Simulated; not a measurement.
**ClH₇N₂Si₂: single points with varied inputs**

How do the results and run time of ClH₇N₂Si₂ respond when the settings are drawn wide?

Program: an electronic-structure code, Gaussian basis. Level of theory: the settings change from run to run. These are calculated values, not measurements.

**1. The relaxed structure**

The geometry comes from an earlier relaxation with PBE0-D4 in a triple-zeta def2 set; it is a stationary point, not always the lowest conformer.

SMILES `N[SiH2][SiH](N)Cl`, 12 atoms, charge 0, spin multiplicity 1.

Atoms are counted from 1 here; the program's logs count them from 0.

Bond lengths: N1–Si2 1.727 Å, N1–H6 1.009 Å, N1–H7 1.008 Å, Si2–Si3 2.336 Å, Si2–H8 1.488 Å, Si2–H9 1.495 Å, Si3–N4 1.704 Å, Si3–Cl5 2.098 Å, Si3–H10 1.482 Å, N4–H11 1.008 Å, N4–H12 1.008 Å. Angles: Si2–N1–H6 117.8°, Si2–N1–H7 119.6°, H6–N1–H7 110.5°, N1–Si2–Si3 104.0°, N1–Si2–H8 107.6°, N1–Si2–H9 116.4°, Si3–Si2–H8 112.2°, Si3–Si2–H9 109.4°, H8–Si2–H9 107.2°, Si2–Si3–N4 109.2°, Si2–Si3–Cl5 103.6°, Si2–Si3–H10 117.8°, N4–Si3–Cl5 114.0°, N4–Si3–H10 108.0°, Cl5–Si3–H10 104.5°, Si3–N4–H11 119.3°, Si3–N4–H12 121.2°, H11–N4–H12 111.5°.

**2. RPA/6-31++G****

This run has atoms shaken by 0.15 Å, density fitting with def2-universal-jkfit, correlated electrons set to outside_noble_gas.

in.yaml

```yaml
crystal:
  periodic: [false, false, false]
  atoms:
    - {symbol: N, position_ang: [-0.388998, 1.192768, 2.004599]}
    - {symbol: Si, position_ang: [-1.134826, 1.075095, 0.169921]}
    - {symbol: Si, position_ang: [0.739465, -0.473144, -0.962173]}
    - {symbol: N, position_ang: [0.344905, -1.882975, -0.289761]}
    - {symbol: Cl, position_ang: [2.608628, 0.408848, -0.580777]}
    - {symbol: H, position_ang: [0.160461, 1.135904, 1.678273]}
    - {symbol: H, position_ang: [-1.247751, 1.617259, 2.285917]}
    - {symbol: H, position_ang: [-2.127784, 0.218863, -0.478947]}
    - {symbol: H, position_ang: [-0.954913, 2.346513, -0.899816]}
    - {symbol: H, position_ang: [0.786657, -1.030238, -2.331455]}
    - {symbol: H, position_ang: [0.058620, -1.891283, 0.724922]}
    - {symbol: H, position_ang: [0.713901, -2.789052, -0.475776]}
basis:
  gaussian: {orbitals: "6-31++G**", fitting: {mean_field: def2-universal-jkfit}}
hamiltonian: {xc: {name: r2SCAN}}
correlation: {method: rpa, electrons: outside_noble_gas}
```

On the command line:

```sh
$ dft run in.yaml --threads 4 --pin off --events-out ev --progress --plain --max-ram 10444MiB
```

Standard output:

```text
Functional definition: r2SCAN
  name "r2SCAN"
  cite "Furness, Kaplan, Ning, Perdew & Sun, J. Phys. Chem. Lett. 11, 8208 (2020) doi:10.1021/acs.jpclett.0c02405"
  cite "Furness, Kaplan, Ning, Perdew & Sun, J. Phys. Chem. Lett. 11, 9248 (2020) doi:10.1021/acs.jpclett.0c03077"
  parent r2scan
  parameter k0 = 0.174
  parameter k1 = 0.065
  parameter a1 = 4.9479
  exchange = r2scan_x(k0 = k0, k1 = k1, a1 = a1)
  correlation = r2scan_c
664 factors; integrals over basis functions are off by at most 3.7e-1 eV
mean field evaluation 1: about -31335.2745 eV, gradient 1.0e2 eV
mean field evaluation 2: about -31335.2759 eV, gradient 1.0e2 eV
mean field evaluation 4: about -31353.0430 eV, gradient 3.7e1 eV
mean field evaluation 8: about -31358.0101 eV, gradient 8.0e-1 eV
mean field evaluation 16: about -31358.0107 eV, gradient 2.1e-4 eV
mean field -31358.01073841 eV, -1152.3856394136 hartree, gradient 4.6e-6 eV, S^2 0.000000; 0 other end points of the search recorded, 0 dependent functions left out
17 core orbitals not correlated: weight in the atoms' cores, before any rotation towards them, 1.000 or more for the frozen orbitals, at most 0.000 for the correlated occupied ones
reference -31290.78867570 eV, -1149.9152741736 hartree; 16, 16 occupied and 116, 116 virtual orbitals, 664 factors
Total energy: -31320.37765099 eV, -1151.0026489594 hartree
```

It took 4.2 s on 4 threads of Arm Neoverse V2, shared host.

**3. wPBEh/def2-TZVPP**

Set apart from the defaults: density fitting with cc-pVTZ-jkfit, high accuracy.

in.yaml

```yaml
crystal:
  periodic: [false, false, false]
  atoms:
    - {symbol: N, position_ang: [-0.599155, 1.129218, 1.492133]}
    - {symbol: Si, position_ang: [-0.942938, 0.959388, -0.191760]}
    - {symbol: Si, position_ang: [0.705499, -0.506516, -0.961046]}
    - {symbol: N, position_ang: [0.488230, -2.029672, -0.227651]}
    - {symbol: Cl, position_ang: [2.497937, 0.446039, -0.431695]}
    - {symbol: H, position_ang: [0.337768, 1.394864, 1.756502]}
    - {symbol: H, position_ang: [-1.275481, 1.568122, 2.097340]}
    - {symbol: H, position_ang: [-2.309907, 0.385110, -0.315807]}
    - {symbol: H, position_ang: [-0.913993, 2.213036, -1.006440]}
    - {symbol: H, position_ang: [0.814924, -0.715554, -2.424559]}
    - {symbol: H, position_ang: [0.226914, -2.075726, 0.744797]}
    - {symbol: H, position_ang: [1.047103, -2.823409, -0.497813]}
basis:
  gaussian: {orbitals: def2-TZVPP, fitting: {mean_field: cc-pVTZ-jkfit}}
hamiltonian: {xc: {name: wPBEh}}
accuracy: high
output: {forces: true}
```

Launched as before.

Standard output, cut to the lines that bear on the results:

```text
Functional definition: wPBEh
  name "wPBEh"
  cite "Heyd, Scuseria & Ernzerhof, J. Chem. Phys. 118, 8207 (2003) doi:10.1063/1.1564060"
  cite "Krukau, Vydrov, Izmaylov & Scuseria, J. Chem. Phys. 125, 224106 (2006) doi:10.1063/1.2404663"
  cite "Heyd & Scuseria, J. Chem. Phys. 120, 7274 (2004) doi:10.1063/1.1668634"
  cite "Ernzerhof & Perdew, J. Chem. Phys. 109, 3313 (1998) doi:10.1063/1.476928"
  cite "Perdew, Burke & Ernzerhof, Phys. Rev. Lett. 77, 3865 (1996) doi:10.1103/PhysRevLett.77.3865"
  parent pbe
[...]
731 factors; integrals over basis functions are off by at most 1.4e0 eV
731 factors; integrals over basis functions are off by at most 3.2e-10 eV
[...]
mean field -31364.70605061 eV, -1152.6316875986 hartree, gradient 7.4e-8 eV, S^2 0.000000; 0 other end points of the search recorded, 0 dependent functions left out
[...]
Atom 2 at     0.705499    -0.506516    -0.961046 Å, force    -0.018872    -0.004479    -0.037315 eV/Å
Atom 3 at     0.488230    -2.029672    -0.227651 Å, force     0.011370    -0.043956     0.018762 eV/Å
Atom 4 at     2.497937     0.446039    -0.431695 Å, force     0.052595     0.016244     0.001526 eV/Å
Atom 5 at     0.337768     1.394864     1.756502 Å, force    -0.048558    -0.005287     0.006322 eV/Å
Atom 6 at    -1.275481     1.568122     2.097340 Å, force     0.038384    -0.013811    -0.012686 eV/Å
Atom 7 at    -2.309907     0.385110    -0.315807 Å, force     0.009579     0.007241     0.000837 eV/Å
Atom 8 at    -0.913993     2.213036    -1.006440 Å, force    -0.004173    -0.009048     0.006276 eV/Å
Atom 9 at     0.814924    -0.715554    -2.424559 Å, force    -0.002517    -0.000238     0.014725 eV/Å
Atom 10 at     0.226914    -2.075726     0.744797 Å, force     0.017663    -0.018315    -0.039965 eV/Å
Atom 11 at     1.047103    -2.823409    -0.497813 Å, force    -0.025908     0.020956     0.025169 eV/Å
Dipole moment:    -0.194116    -0.149094     0.287252 e Å
```

Wall time 7.5 s (4 threads of Arm Neoverse V2, shared host); peak memory 0.97 GiB.

Largest force 0.055 eV/Å, dipole 1.81 D.

**4. r2SCAN50/cc-pVTZ**

This run has charge -1, multiplicity 2, D3(BJ) dispersion.

in.yaml: that of step 3 with these lines changed.

```diff
@@ -16,5 +16,5 @@
 basis:
-  gaussian: {orbitals: def2-TZVPP, fitting: {mean_field: cc-pVTZ-jkfit}}
-hamiltonian: {xc: {name: wPBEh}}
-accuracy: high
-output: {forces: true}
+  gaussian: {orbitals: cc-pVTZ}
+total_charge: -1
+magnetization: {spin_polarized: true, initial_magnetization: 1}
+hamiltonian: {xc: {name: r2SCAN50}, dispersion: d3bj}
```

Same command.

Standard output, cut to the lines that bear on the results:

```text
Warning: the engine holds no damping parameters fitted to this dispersion correction and functional, so the run takes those fitted to r2scan50 beside the three-body term, which d3bj leaves out (hamiltonian.dispersion, under Limitations)
Functional definition: r2SCAN50
  name "r2SCAN50"
  cite "Bursch, Neugebauer, Ehlert & Grimme, J. Chem. Phys. 156, 134105 (2022) doi:10.1063/5.0086040"
  cite "Furness, Kaplan, Ning, Perdew & Sun, J. Phys. Chem. Lett. 11, 8208 (2020) doi:10.1021/acs.jpclett.0c02405"
  cite "Furness, Kaplan, Ning, Perdew & Sun, J. Phys. Chem. Lett. 11, 9248 (2020) doi:10.1021/acs.jpclett.0c03077"
  parent r2scan
[...]
1804 factors; their error is unknown
[...]
mean field -31370.97931753 eV, -1152.8622259057 hartree, gradient 8.7e-6 eV, S^2 0.755762; 4 other end points of the search recorded, 0 dependent functions left out
reference -31370.97932709 eV, -1152.8622262571 hartree; 34, 33 occupied and 226, 227 virtual orbitals, 1804 factors
Total energy: -31371.10645338 eV, -1152.8668980620 hartree
```

Run time: 19 s. Hardware: 4 threads of Arm Neoverse V2, shared host; peak memory 1.2 GiB.

⟨S²⟩ 0.756.

**5. HSE06/6-31G**

This run has charge +1, multiplicity 2, restricted open-shell orbitals, atoms shaken by 0.03 Å, D4 dispersion.

in.yaml

```yaml
crystal:
  periodic: [false, false, false]
  atoms:
    - {symbol: N, position_ang: [-0.580481, 1.108094, 1.503094]}
    - {symbol: Si, position_ang: [-0.948058, 0.933476, -0.219529]}
    - {symbol: Si, position_ang: [0.708620, -0.497379, -0.945220]}
    - {symbol: N, position_ang: [0.488403, -1.984344, -0.244510]}
    - {symbol: Cl, position_ang: [2.520469, 0.402450, -0.412472]}
    - {symbol: H, position_ang: [0.307583, 1.386337, 1.754910]}
    - {symbol: H, position_ang: [-1.219776, 1.583869, 2.088390]}
    - {symbol: H, position_ang: [-2.303050, 0.400203, -0.348839]}
    - {symbol: H, position_ang: [-0.945697, 2.176612, -1.016002]}
    - {symbol: H, position_ang: [0.823117, -0.663463, -2.413748]}
    - {symbol: H, position_ang: [0.163509, -2.046315, 0.757935]}
    - {symbol: H, position_ang: [1.045852, -2.878935, -0.428755]}
basis:
  gaussian: {orbitals: 6-31G}
total_charge: 1
magnetization: {spin_polarized: false, initial_magnetization: 1}
hamiltonian: {xc: {name: HSE06}, dispersion: d4}
```

The command is unchanged.

Standard output, cut to the lines that bear on the results:

```text
Functional definition: HSE06
  name "HSE06"
  cite "Heyd, Scuseria & Ernzerhof, J. Chem. Phys. 118, 8207 (2003) doi:10.1063/1.1564060"
  cite "Krukau, Vydrov, Izmaylov & Scuseria, J. Chem. Phys. 125, 224106 (2006) doi:10.1063/1.2404663"
  cite "Heyd & Scuseria, J. Chem. Phys. 120, 7274 (2004) doi:10.1063/1.1668634"
  cite "Ernzerhof & Perdew, J. Chem. Phys. 109, 3313 (1998) doi:10.1063/1.476928"
  cite "Perdew, Burke & Ernzerhof, Phys. Rev. Lett. 77, 3865 (1996) doi:10.1103/PhysRevLett.77.3865"
  parent pbe
[...]
  # The whole range is PBE's own exchange, as in plane waves. The composition of these papers is wPBEh.
[...]
908 factors; integrals over basis functions are off by at most 2.4e-4 eV
140 factors; integrals over basis functions are off by at most 3.5e-7 eV
[...]
mean field -31345.20874012 eV, -1151.9151746537 hartree, gradient 1.5e-5 eV, S^2 0.750000; 7 other end points of the search recorded, 0 dependent functions left out
reference -31345.20877804 eV, -1151.9151760473 hartree; 33, 32 occupied and 38, 39 virtual orbitals, 908 factors
Total energy: -31345.44410910 eV, -1151.9238243042 hartree
```

Wall time 6.5 s (4 threads of Arm Neoverse V2, shared host); peak memory 0.28 GiB.

**6. revPBE0/def2-SVPD**

Options: charge +1, multiplicity 2, D3(BJ) dispersion.

in.yaml

```yaml
crystal:
  periodic: [false, false, false]
  atoms:
    - {symbol: N, position_ang: [-0.599155, 1.129218, 1.492133]}
    - {symbol: Si, position_ang: [-0.942938, 0.959388, -0.191760]}
    - {symbol: Si, position_ang: [0.705499, -0.506516, -0.961046]}
    - {symbol: N, position_ang: [0.488230, -2.029672, -0.227651]}
    - {symbol: Cl, position_ang: [2.497937, 0.446039, -0.431695]}
    - {symbol: H, position_ang: [0.337768, 1.394864, 1.756502]}
    - {symbol: H, position_ang: [-1.275481, 1.568122, 2.097340]}
    - {symbol: H, position_ang: [-2.309907, 0.385110, -0.315807]}
    - {symbol: H, position_ang: [-0.913993, 2.213036, -1.006440]}
    - {symbol: H, position_ang: [0.814924, -0.715554, -2.424559]}
    - {symbol: H, position_ang: [0.226914, -2.075726, 0.744797]}
    - {symbol: H, position_ang: [1.047103, -2.823409, -0.497813]}
basis:
  gaussian: {orbitals: def2-SVPD}
total_charge: 1
magnetization: {spin_polarized: true, initial_magnetization: 1}
hamiltonian: {xc: {name: revPBE0}, dispersion: d3bj}
```

Same command.

Standard output, cut to the lines that bear on the results:

```text
Functional definition: revPBE0
  name "revPBE0"
  cite "Zhang & Yang, Phys. Rev. Lett. 80, 890 (1998) doi:10.1103/PhysRevLett.80.890"
  cite "Adamo & Barone, J. Chem. Phys. 110, 6158 (1999) doi:10.1063/1.478522"
  cite "Perdew, Burke & Ernzerhof, Phys. Rev. Lett. 77, 3865 (1996) doi:10.1103/PhysRevLett.77.3865"
[...]
1574 factors; their error is unknown
[...]
mean field -31348.78668645 eV, -1152.0466617561 hartree, gradient 1.6e-5 eV, S^2 0.759235; 4 other end points of the search recorded, 0 dependent functions left out
reference -31348.78674097 eV, -1152.0466637598 hartree; 33, 32 occupied and 138, 139 virtual orbitals, 1574 factors
Total energy: -31349.45819477 eV, -1152.0713392317 hartree
```

Run time: 7.5 s. Hardware: 4 threads of Arm Neoverse V2, shared host; peak memory 0.68 GiB.

⟨S²⟩ 0.759.

[end of part 1 of 2]
